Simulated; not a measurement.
**ZrV2: one candidate structure**

Where does ZrV2 go from the start given, structure reported for this formula (Fd-3m, No. 227)?

Method: DFT PBE, scalar-relativistic, plane waves, PAW.

**1. The system as given**

The structure is cubic, space group Fd-3m (No. 227). The conventional cell has a = 7.439 Å, b = 7.439 Å, c = 7.439 Å, α = 90.00°, β = 90.00°, γ = 90.00°. Around Zr (site symmetry -43m) lie 12 V at 3.08 Å and 4 Zr at 3.22 Å. V (site symmetry -3m) has 6 V at 2.63 Å as nearest neighbours.

Coordinates:

```xyz
6
Lattice="0.0000 3.7195 3.7195 3.7195 0.0000 3.7195 3.7195 3.7195 0.0000" Properties=species:S:1:pos:R:3 pbc="T T T"
Zr    3.7195    3.7195    3.7195
Zr    5.5793    5.5793    5.5793
V     0.9299    0.9299    0.9299
V     0.9299    2.7896    2.7896
V     2.7896    2.7896    0.9299
V     2.7896    0.9299    2.7896
```

**2. A first look at the start**

Contents of input.yaml:

```yaml
crystal:
  lattice:
    - [0.0, 3.7195, 3.7195]
    - [3.7195, 0.0, 3.7195]
    - [3.7195, 3.7195, 0.0]
  atoms:
    - { symbol: Zr, position: [0.5, 0.5, 0.5] }
    - { symbol: Zr, position: [0.75, 0.75, 0.75] }
    - { symbol: V, position: [0.125, 0.125, 0.125], spin: 2.0 }
    - { symbol: V, position: [0.625, 0.125, 0.125], spin: 2.0 }
    - { symbol: V, position: [0.125, 0.125, 0.625], spin: 2.0 }
    - { symbol: V, position: [0.125, 0.625, 0.125], spin: 2.0 }
basis:
  ecutwfc: 420
kpoints:
  mp_grid: { grid: [4, 4, 4] }
hamiltonian:
  xc: pbe
scf:
  occupations: { method: gaussian, width: 0.1 }
  lower_state_search: "off"
output:
  forces: true
  stress: true
  eigenvalues: true
  populations: true
magnetization:
  spin_polarized: true
```

The run is started by

```bash
dft run input.yaml --threads 1 --pin off --max-ram 2560MiB --backend cpu --events-out ev --progress --plain --runs-dir out
```

The log of the run, shortened:

```text
[...]
SCF converged after 23 iterations
Magnetization: 0.3904 μB (38.1952 up, 37.8048 down)
Absolute magnetization: 0.4078 μB (∫|ρ↑−ρ↓|, with the PAW one-centre terms)
Spin contamination: 0.0014 ħ² per cell (⟨S²⟩ above its minimum at these occupations)
Per-site moments (μB) at R_I (Å): [(-0.0021680049653735075, 1.2721691717343375), (-0.0021680049653735587, 1.2721691717343375), (0.06993576299416562, 1.0849095149571375), (0.06993576299416576, 1.0849095149571375), (0.06993576299416576, 1.0849095149571375), (0.06993576299416622, 1.0849095149571375)]
Free energy (F): -20017.028509 eV
[...]
E sigma→0 (E₀):  -20016.995050 eV
Entropy (-TS):   -0.066918 eV (-11.153 meV/atom)
Fermi energy:    14.612389 eV
[...]
--- Forces (eV/Å), atoms counted from 1 ---
  atom   1  Zr     0.00000000    -0.00000000    -0.00000000
  atom   2  Zr    -0.00000000     0.00000000     0.00000000
  atom   3  V      0.00000000    -0.00000000    -0.00000000
  atom   4  V      0.00000000    -0.00000000     0.00000000
  atom   5  V      0.00000000    -0.00000000     0.00000000
  atom   6  V      0.00000000    -0.00000000     0.00000000
[...]
--- Stress (GPa, compression-positive) ---
       -4.429772      -0.000000       0.000000
        0.000000      -4.429772       0.000000
        0.000000       0.000000      -4.429772
  P = ⅓ Tr σ = -4.4298 GPa (-44.298 kbar)
--- Band table (eV; the first three rows and the last of 16) ---
[...]
--- Löwdin populations: 6 sites ---
  site symbol       q [e]    m [muB]
     0     Zr     12.0888    -0.0049
     1     Zr     12.0888    -0.0049
     2      V     12.8042     0.0929
     3      V     12.8042     0.0929
     4      V     12.8042     0.0929
     5      V     12.8042     0.0929
  spilling = 0.007970 (of n_electrons = 76.000000)
```

It took 11 s on 1 thread of AMD EPYC 7B13 (Zen 3), shared host; peak memory 0.47 GiB.

Per atom:

| atom | moment in the atom's sphere (μB) | Löwdin electrons |
| --- | --- | --- |
| Zr1 | 0.00 | 12.09 |
| Zr2 | 0.00 | 12.09 |
| V3 | 0.07 | 12.80 |
| V4 | 0.07 | 12.80 |
| V5 | 0.07 | 12.80 |
| V6 | 0.07 | 12.80 |

The Löwdin counts miss 0.61 of the 76 electrons, which the atomic orbitals do not span, so they are no charges.

Read-out: pressure -4.4 GPa, largest force 0.00 eV/Å, gap on this mesh none (metal). With stress or forces this large, a rough relaxation on a coarse mesh goes ahead of the careful one.

**3. A loose first relaxation**

Contents of input.yaml:

```yaml
crystal:
  lattice:
    - [0.0, 3.7195, 3.7195]
    - [3.7195, 0.0, 3.7195]
    - [3.7195, 3.7195, 0.0]
  atoms:
    - { symbol: Zr, position: [0.5, 0.5, 0.5] }
    - { symbol: Zr, position: [0.75, 0.75, 0.75] }
    - { symbol: V, position: [0.125, 0.125, 0.125], spin: 0.14 }
    - { symbol: V, position: [0.625, 0.125, 0.125], spin: 0.14 }
    - { symbol: V, position: [0.125, 0.125, 0.625], spin: 0.14 }
    - { symbol: V, position: [0.125, 0.625, 0.125], spin: 0.14 }
basis:
  ecutwfc: 420
kpoints:
  mp_grid: { grid: [4, 4, 4] }
hamiltonian:
  xc: pbe
scf:
  occupations: { method: gaussian, width: 0.1 }
  lower_state_search: "off"
output:
  forces: true
  stress: true
  eigenvalues: true
  populations: true
magnetization:
  spin_polarized: true
relax:
  adjacent_minimum: "off"
  f_tol: 0.04
  max_steps: 70
  cell: { stress_tol: 0.4 }
```

The run is started by

```bash
dft run input.yaml --threads 1 --pin off --max-ram 2560MiB --backend cpu --events-out ev --progress --plain --runs-dir out
```

The log of the run:

```text
Warning: RAYON_NUM_THREADS=1 ignored (pool sized by the plan → 1); use --threads N
Engine: dft, x86_64-unknown-linux-gnu
Pseudopotentials: kind: paw
Pseudopotential: Zr, paw, valence charge 12, recommended cutoff 420 eV (normal), Zr.paw
Pseudopotential: V, paw, valence charge 13, recommended cutoff 420 eV (normal), V.paw
Functional definition: PBE
  parameter kappa = 0.804
  parameter beta = 0.06672455060314922
  exchange = pbe_x(kappa = kappa, mu = beta*pi^2/3)
  correlation = pbe_c(beta = beta)
Crystal: 6 atoms, lattice volume = 102.916 Å³
Basis set: ecut = 420 eV, 1989 PW (Γ), exchange–correlation on 72×72×72 points (8 copies of the dense FFT grid, shifted against one another)
Bands: 46, of which v1, the nominal top of the filled ones, is band 38 counted from 1 (37 counted from 0)
Symmetry: 48 space group operations
Space group: Fd-3m (ITA 227), of the structure as read, at distance tolerance 4.7e-5 Å
Magnetic group: BNS 227.128 (UNI 1630), of the structure as read, at distance tolerance 4.7e-5 Å
k-points: 8 of 64
Non-local potential: Zr, projectors of the file, l = 0: 3, l = 1: 2, l = 2: 2, l = 3: 2
Non-local potential: V, projectors of the file, l = 0: 3, l = 1: 2, l = 2: 3, l = 3: 1
PAW form: soft (Blöchl's): semilocal exchange-correlation on the pseudo side does not see the compensation charge
PAW one-centre angular grid: Zr, 590 points (default); XC on 64 Gauss nodes
PAW one-centre angular grid: V, 590 points (default); XC on 64 Gauss nodes
Initial density: superposition of atomic densities (chi_scale 0.1, normalization cell)
Starting moments: Σ|m| = 0.56 μB on 4 of 6 sites
Initial wavefunctions: pseudopotential atomic-orbital guess
Functional: x = pbe(κ = 0.804, μ = 0.2195149727645171), c = pbe(β = 0.06672455060314922)
SCF iter   1: F=—  HF=-20018.662005 eV  |F-HF|=—  |Δ(HF+E_count)|=         —  Δρ=2.88e-2 (↑2.88e-2 ↓2.55e-2)  dr2=6.20e0  dr2_m=3.08e-2  M=0.270 μB ∫|m|=0.272 μB  β_m=0.30  ethr=3.10e-3  ⟨swp⟩=5.6  Hψ=2578  notcnv=0
preconditioner: auto → Kerker (q_TF=auto, 2.594 Å⁻¹)  [metal: Δε(μ)=0.025 eV  Ē_g=2.798 eV  σ=0.100 eV  W_gap=0.14  n_scr=26 (ndim 8)  ℏωp=19.4 eV  f_vac=0.000  D(μ)=9.96/eV (n_scr^D=136)]
spin=Collinear: Kerker preconditioning applied to the charge; magnetization (m = ρ↑ − ρ↓) channel mixes plain (no charge-response kernel on spin).
SCF iter   2: F=—  HF=-20017.811019 eV  |F-HF|=—  |Δ(HF+E_count)|=   8.51e-1  Δρ=2.11e-2 (↑2.11e-2 ↓1.83e-2)  dr2=3.22e0  dr2_m=1.88e-2  M=0.213 μB ∫|m|=0.216 μB  β_m=0.30  ethr=3.10e-3  ⟨swp⟩=2.1  Hψ=956  notcnv=0  defer=22
SCF iter   3: F=—  HF=-20017.063319 eV  |F-HF|=—  |Δ(HF+E_count)|=   7.48e-1  Δρ=7.45e-3 (↑7.45e-3 ↓7.01e-3)  dr2=3.38e-1  dr2_m=2.16e-3  M=0.406 μB ∫|m|=0.412 μB  β_m=0.30  ethr=3.10e-3  ⟨swp⟩=4.1  Hψ=1487  notcnv=0  defer=22
SCF iter   4: F=—  HF=-20017.028191 eV  |F-HF|=—  |Δ(HF+E_count)|=   3.51e-2  Δρ=3.76e-3 (↑3.76e-3 ↓3.73e-3)  dr2=2.89e-2  dr2_m=1.96e-3  M=0.363 μB ∫|m|=0.373 μB  β_m=0.30  ethr=4.44e-4  ⟨swp⟩=2.1  Hψ=1072  notcnv=0  defer=24
SCF iter   5: F=—  HF=-20017.027070 eV  |F-HF|=—  |Δ(HF+E_count)|=   1.12e-3  Δρ=2.38e-3 (↑2.07e-3 ↓2.38e-3)  dr2=8.82e-3  dr2_m=1.24e-3  M=0.354 μB ∫|m|=0.366 μB  β_m=0.30  ethr=3.81e-5  ⟨swp⟩=1.4  Hψ=722  notcnv=0  defer=24
SCF iter   6: F=—  HF=-20017.028263 eV  |F-HF|=—  |Δ(HF+E_count)|=   1.19e-3  Δρ=1.35e-3 (↑9.31e-4 ↓1.35e-3)  dr2=1.59e-3  dr2_m=8.43e-4  M=0.344 μB ∫|m|=0.356 μB  β_m=0.30  ethr=1.16e-5  ⟨swp⟩=2.1  Hψ=969  notcnv=0  defer=24
SCF iter   7: F=—  HF=-20017.028164 eV  |F-HF|=—  |Δ(HF+E_count)|=   9.93e-5  Δρ=7.07e-4 (↑6.94e-4 ↓7.07e-4)  dr2=3.40e-5  dr2_m=4.49e-4  M=0.348 μB ∫|m|=0.360 μB  β_m=1.00  ethr=2.09e-6  ⟨swp⟩=2.3  Hψ=1107  notcnv=0  defer=24
SCF iter   8: F=—  HF=-20017.028413 eV  |F-HF|=—  |Δ(HF+E_count)|=   2.49e-4  Δρ=1.75e-4 (↑1.18e-4 ↓1.75e-4)  dr2=1.79e-5  dr2_m=1.48e-5  M=0.354 μB ∫|m|=0.368 μB  β_m=1.00  ethr=4.48e-8  ⟨swp⟩=2.1  Hψ=1346  notcnv=0  defer=24
SCF iter   9: F=—  HF=-20017.028474 eV  |F-HF|=—  |Δ(HF+E_count)|=   6.10e-5  Δρ=1.20e-4 (↑1.20e-4 ↓5.58e-5)  dr2=1.07e-5  dr2_m=6.02e-6  M=0.359 μB ∫|m|=0.374 μB  β_m=1.00  ethr=2.35e-8  ⟨swp⟩=2.1  Hψ=1321  notcnv=0  defer=24
SCF iter  10: F=—  HF=-20017.028492 eV  |F-HF|=—  |Δ(HF+E_count)|=   1.78e-5  Δρ=7.58e-5 (↑4.57e-5 ↓7.58e-5)  dr2=4.55e-6  dr2_m=3.19e-6  M=0.364 μB ∫|m|=0.379 μB  β_m=1.00  ethr=1.40e-8  ⟨swp⟩=2.4  Hψ=1310  notcnv=0  defer=24
SCF iter  11: F=—  HF=-20017.028500 eV  |F-HF|=—  |Δ(HF+E_count)|=   8.80e-6  Δρ=4.11e-5 (↑4.11e-5 ↓3.41e-5)  dr2=1.72e-7  dr2_m=1.26e-6  M=0.366 μB ∫|m|=0.382 μB  β_m=1.00  ethr=5.98e-9  ⟨swp⟩=2.0  Hψ=977  notcnv=0  defer=24
SCF iter  12: F=—  HF=-20017.028504 eV  |F-HF|=—  |Δ(HF+E_count)|=   3.70e-6  Δρ=2.68e-5 (↑2.68e-5 ↓2.43e-5)  dr2=7.07e-8  dr2_m=6.01e-7  M=0.369 μB ∫|m|=0.384 μB  β_m=1.00  ethr=2.26e-10  ⟨swp⟩=2.2  Hψ=1341  notcnv=0  defer=24
SCF iter  13: F=—  HF=-20017.028506 eV  |F-HF|=—  |Δ(HF+E_count)|=   1.89e-6  Δρ=2.06e-5 (↑1.59e-5 ↓2.06e-5)  dr2=8.13e-8  dr2_m=3.11e-7  M=0.370 μB ∫|m|=0.386 μB  β_m=0.30  ethr=9.31e-11  ⟨swp⟩=9.1  Hψ=2734  notcnv=0
Mixer restart at iter 13: flushing history
spin-set hold released at iteration 13 (site moments contracting): the magnetisation degrees of freedom join the quasi-Newton model from the next iteration; the mixer history was flushed
SCF iter  14: F=—  HF=-20017.028507 eV  |F-HF|=—  |Δ(HF+E_count)|=   7.54e-7  Δρ=1.64e-5 (↑1.51e-5 ↓1.64e-5)  dr2=2.00e-8  dr2_m=2.31e-7  M=0.370 μB ∫|m|=0.386 μB  β_m=0.65  ethr=9.31e-11  ⟨swp⟩=3.4  Hψ=2094  notcnv=0
SCF iter  15: F=—  HF=-20017.028508 eV  |F-HF|=—  |Δ(HF+E_count)|=   1.29e-6  Δρ=1.62e-5 (↑8.24e-6 ↓1.62e-5)  dr2=5.38e-7  dr2_m=9.05e-8  M=0.371 μB ∫|m|=0.387 μB  β_m=0.62  ethr=2.63e-11  ⟨swp⟩=4.9  Hψ=2471  notcnv=0
iter 16 did not close the SCF: its close was put off for a magnetic moment that had not settled (scf_convergence_deferred on its scf_iter line)
SCF iter  16: F=-20017.028508 eV  HF=-20017.028508 eV  |F-HF|=6.88e-8  |Δ(HF+E_count)|=   2.78e-8  Δρ=9.14e-6 (↑9.14e-6 ↓8.50e-6)  dr2=3.95e-9  dr2_m=7.28e-8  M=0.371 μB ∫|m|=0.387 μB  β_m=0.81  ethr=2.63e-11  ⟨swp⟩=1.6  Hψ=2156  notcnv=0
iter 17 did not close the SCF: its close was put off for a magnetic moment that had not settled (scf_convergence_deferred on its scf_iter line)
SCF iter  17: F=-20017.028508 eV  HF=-20017.028508 eV  |F-HF|=4.31e-8  |Δ(HF+E_count)|=   1.33e-7  Δρ=9.67e-6 (↑8.15e-6 ↓9.67e-6)  dr2=6.74e-9  dr2_m=7.48e-8  M=0.372 μB ∫|m|=0.388 μB  β_m=0.91  ethr=5.20e-12  ⟨swp⟩=1.0  Hψ=2142  notcnv=0
iter 18 did not close the SCF: its close was put off for a magnetic moment that had not settled (scf_convergence_deferred on its scf_iter line)
SCF iter  18: F=-20017.028508 eV  HF=-20017.028508 eV  |F-HF|=3.21e-8  |Δ(HF+E_count)|=   1.61e-7  Δρ=9.03e-6 (↑8.24e-6 ↓9.03e-6)  dr2=4.44e-9  dr2_m=6.98e-8  M=0.374 μB ∫|m|=0.390 μB  β_m=0.55  ethr=5.20e-12  ⟨swp⟩=1.2  Hψ=2204  notcnv=0
iter 19 did not close the SCF: its close was put off for a magnetic moment that had not settled (scf_convergence_deferred on its scf_iter line)
SCF iter  19: F=-20017.028509 eV  HF=-20017.028509 eV  |F-HF|=1.06e-8  |Δ(HF+E_count)|=   3.74e-7  Δρ=6.38e-6 (↑4.69e-6 ↓6.38e-6)  dr2=9.34e-9  dr2_m=2.85e-8  M=0.379 μB ∫|m|=0.395 μB  β_m=0.56  ethr=5.20e-12  ⟨swp⟩=1.3  Hψ=2414  notcnv=0
iter 20 did not close the SCF: its close was put off for a magnetic moment that had not settled (scf_convergence_deferred on its scf_iter line)
SCF iter  20: F=-20017.028509 eV  HF=-20017.028509 eV  |F-HF|=7.05e-9  |Δ(HF+E_count)|=   2.64e-7  Δρ=2.70e-6 (↑2.51e-6 ↓2.70e-6)  dr2=4.66e-10  dr2_m=6.35e-9  M=0.384 μB ∫|m|=0.401 μB  β_m=0.97  ethr=5.20e-12  ⟨swp⟩=1.2  Hψ=2405  notcnv=0
iter 21 did not close the SCF: its close was put off for a magnetic moment that had not settled (scf_convergence_deferred on its scf_iter line)
SCF iter  21: F=-20017.028509 eV  HF=-20017.028509 eV  |F-HF|=1.56e-9  |Δ(HF+E_count)|=   9.34e-8  Δρ=1.22e-6 (↑1.22e-6 ↓1.00e-6)  dr2=2.16e-10  dr2_m=1.10e-9  M=0.389 μB ∫|m|=0.406 μB  β_m=0.98  ethr=1.00e-12  ⟨swp⟩=1.6  Hψ=2466  notcnv=0
SCF iter  22: F=-20017.028509 eV  HF=-20017.028509 eV  |F-HF|=1.24e-10  |Δ(HF+E_count)|=   8.06e-9  Δρ=3.35e-7 (↑3.35e-7 ↓2.45e-7)  dr2=1.81e-10  dr2_m=2.89e-11  M=0.390 μB ∫|m|=0.407 μB  ethr=1.00e-12  ⟨swp⟩=1.1  Hψ=2284  notcnv=0
SCF 1 converged in 22 iterations: F = -20017.028509 eV  dr2 = 1.81e-10
relax step   1: F+E_penalty+E_count = -20017.02850911 eV  Δ(F+E_penalty+E_count) = +0.000e0 eV  max|allowed force component| = 3.084e-18 eV/Å  Δτ_max = 0.0000 Å  P = -4.430 GPa  Ω = 102.916 Å³  (22 SCF iters, dr2 threshold 1.00e-7 eV, accepted)
[... 25 lines left out ...]
relax step   2: F+E_penalty+E_count = -20017.05472852 eV  Δ(F+E_penalty+E_count) = -2.622e-2 eV  max|allowed force component| = 1.079e-17 eV/Å  Δτ_max = 0.0000 Å  P = +3.410 GPa  Ω = 97.262 Å³  energy of the carried Pulay correction = +1.767e-3 eV  (13 SCF iters, dr2 threshold 6.00e-7 eV, accepted)
[... 20 lines left out ...]
relax step   3: F+E_penalty+E_count = -20017.07763058 eV  Δ(F+E_penalty+E_count) = -2.290e-2 eV  max|allowed force component| = 1.195e-17 eV/Å  Δτ_max = 0.0000 Å  P = -0.160 GPa  Ω = 99.643 Å³  energy of the carried Pulay correction = +1.011e-3 eV  (10 SCF iters, dr2 threshold 6.00e-7 eV, accepted)
[... 21 lines left out ...]
relax step   4: F+E_penalty+E_count = -20017.07664768 eV  Δ(F+E_penalty+E_count) = +9.829e-4 eV  max|allowed force component| = 2.544e-17 eV/Å  Δτ_max = 0.0000 Å  P = -0.157 GPa  Ω = 99.643 Å³  stress off target by 1.57e-1 GPa  SCF on the basis re-selected at this cell (its energy is not comparable with the rows above)  (10 SCF iters)
basis re-selected at this cell: Δ(F+E_penalty+E_count) = +9.829e-4 eV, ΔP = +0.003 GPa vs the last step (what re-selecting the basis moved, of the pressure what is left beyond the Pulay correction that the steps carried, after the strain that the cell walked since its last selection, with what the two solves' SCF thresholds leave and, on support functions, any second-order correction that the steps lacked; it is no measure of the basis error at this ecutwfc). This SCF's stress stands 1.57e-1 GPa from its target on what of the cell is left free (relax.cell.stress_tol is 4.00e-1 GPa) and its largest allowed force component is 2.54e-17 eV/Å (relax.f_tol is 4.00e-2 eV/Å): within both
SCF converged after 10 iterations
Magnetization: 0.0000 μB (38.0000 up, 38.0000 down)
Absolute magnetization: 0.0000 μB (∫|ρ↑−ρ↓|, with the PAW one-centre terms)
Spin contamination: 0.0000 ħ² per cell (⟨S²⟩ above its minimum at these occupations)
Per-site moments (μB) at R_I (Å): [(-1.0063564768355574e-6, 1.2585382033883208), (-1.0063564764981154e-6, 1.2585382033883208), (7.45714423536504e-6, 1.073284986093172), (7.457144235115747e-6, 1.073284986093172), (7.457144235006764e-6, 1.073284986093172), (7.457144235455177e-6, 1.073284986093172)]
Free energy (F): -20017.076648 eV
Harris-Foulkes:  -20017.076648 eV  (|F-HF|=7.28e-12)
Internal energy: -20017.012429 eV  (E = F + TS)
E sigma→0 (E₀):  -20017.044538 eV
Entropy (-TS):   -0.064219 eV (-10.703 meV/atom)
Fermi energy:    15.188291 eV
--- Per-component energies (eV) ---
  E_band       = -787.866919
  E_kinetic    = 2011.765017
  E_local      = -5341.632226  (includes V_loc(G=0)·N_el)
  E_nonlocal   = -19.291552
  E_hartree    = 2278.952119
  E_xc         = -844.842304
  E_vxc        = -1042.987987  (∫ρ·V_xc dr)
  E_paw        = -10359.977255  (= ΣΔE_a)
  E_vpaw       = -953.625275  (= ΣTr[D̂ρ^β])
  E_aug_tail   = 0.001121  (compensation charges beyond the density's cutoff)
  E_ewald      = -7741.987349
  E_smearing   = -0.064219  (= −TS)
  E_closure    = 0.000000  (closes the sum)
  Σ components = -20017.076648   (vs F -20017.076648, Δ=0.00e0)
--- Forces (eV/Å), atoms counted from 1 ---
  atom   1  Zr    -0.00000000     0.00000000     0.00000000
  atom   2  Zr     0.00000000    -0.00000000    -0.00000000
  atom   3  V     -0.00000000    -0.00000000    -0.00000000
  atom   4  V      0.00000000    -0.00000000    -0.00000000
  atom   5  V     -0.00000000     0.00000000    -0.00000000
  atom   6  V      0.00000000    -0.00000000     0.00000000
  max |Σ_I F_I| component: 1.39e-17 eV/Å
--- Stress (GPa, compression-positive) ---
       -0.156512       0.000000       0.000000
        0.000000      -0.156512       0.000000
        0.000000       0.000000      -0.156512
  P = ⅓ Tr σ = -0.1565 GPa (-1.565 kbar)
--- Band table (eV; the first three rows and the last of 16) ---
  k-point 0 ↑: bands = ["-48.3235", "-48.1591", "-48.1591", "-48.1591", "-32.6994", "-32.5979", "-22.6476", "-22.3249", "-22.3249", "-22.3249", "-22.2217", "-22.2217", "-21.8922", "-21.8922", "-21.8922", "-21.6840", "-21.6840", "-21.6840", "-10.8789", "-10.8789", "-10.8789", "-10.5873", "-10.5873", "-10.5873", "9.2389", "12.2850", "12.9549", "12.9549", "12.9549", "13.9846", "13.9846", "13.9846", "14.5307", "14.5307", "14.6676", "14.6676", "15.5717", "15.5717", "15.5717", "16.6964", "16.6964", "16.6964", "17.0749", "17.0749", "17.3072", "17.3072"]
[... 3 lines left out ...]
--- Relaxed structure (3 steps of the walk, 3 accepted, 1 SCFs on fresh bases) ---
  F+E_penalty+E_count = -20017.07664768 eV   max|allowed force component| = 2.544e-17 eV/Å   (the final SCF, on the basis selected at the relaxed cell)
  cell:  # Å, volume = 99.6433 Å³
    - [3.248299670970938e-34, 3.6796465057560783, 3.6796465057560783]
    - [3.6796465057560783, -1.5286116098686772e-34, 3.6796465057560783]
    - [3.6796465057560783, 3.6796465057560783, -3.5030682726157182e-34]
  atoms:
    - { symbol: Zr, position: [0.5, 0.5, 0.5] }
    - { symbol: Zr, position: [0.75, 0.75, 0.75] }
    - { symbol: V, position: [0.125, 0.125, 0.125] }
    - { symbol: V, position: [0.625, 0.125, 0.125] }
    - { symbol: V, position: [0.125, 0.125, 0.625] }
    - { symbol: V, position: [0.125, 0.625, 0.125] }
--- Löwdin populations: 6 sites ---
  site symbol       q [e]    m [muB]
     0     Zr     12.1097    -0.0000
     1     Zr     12.1097    -0.0000
     2      V     12.8011     0.0000
     3      V     12.8011     0.0000
     4      V     12.8011     0.0000
     5      V     12.8011     0.0000
  spilling = 0.007583 (of n_electrons = 76.000000)
```

It took 28 s on 1 thread of AMD EPYC 7B13 (Zen 3), shared host; peak memory 0.51 GiB.

Step by step:

| step | energy from step 1 (eV/cell) | largest force component (eV/Å) | pressure (GPa) | volume (Å³) |
| --- | --- | --- | --- | --- |
| 1 | 0.0000 | 0.0000 | -4.43 | 102.92 |
| 2 | -0.0262 | 0.0000 | 3.41 | 97.26 |
| 3 | -0.0491 | 0.0000 | -0.16 | 99.64 |
| 4 | -0.0481 | 0.0000 | -0.16 | 99.64 |

Step 1 is the start. Step 4 repeats the geometry before it on a plane-wave basis chosen anew for that cell, so its energy need not be comparable with the rows above.

Lengths and angles in the start's conventional setting:

|  | before | after | change |
| --- | --- | --- | --- |
| a (Å) | 7.439 | 7.359 | -1.1 % |
| b (Å) | 7.439 | 7.359 | -1.1 % |
| c (Å) | 7.439 | 7.359 | -1.1 % |
| volume (Å³/atom) | 17.15 | 16.61 | -3.2 % |
| shortest distance (Å) | 2.630 | 2.602 | -1.1 % |
| space group (0.01 Å) | Fd-3m | Fd-3m | same |

Forces and stress were held to the start's 48 operations: a distortion of lower symmetry was not tested.

Per atom:

| atom | Löwdin electrons |
| --- | --- |
| Zr1 | 12.11 |
| Zr2 | 12.11 |
| V3 | 12.80 |
| V4 | 12.80 |
| V5 | 12.80 |
| V6 | 12.80 |

The Löwdin counts miss 0.58 of the 76 electrons, which the atomic orbitals do not span, so they are no charges.

[end of part 1 of 2]
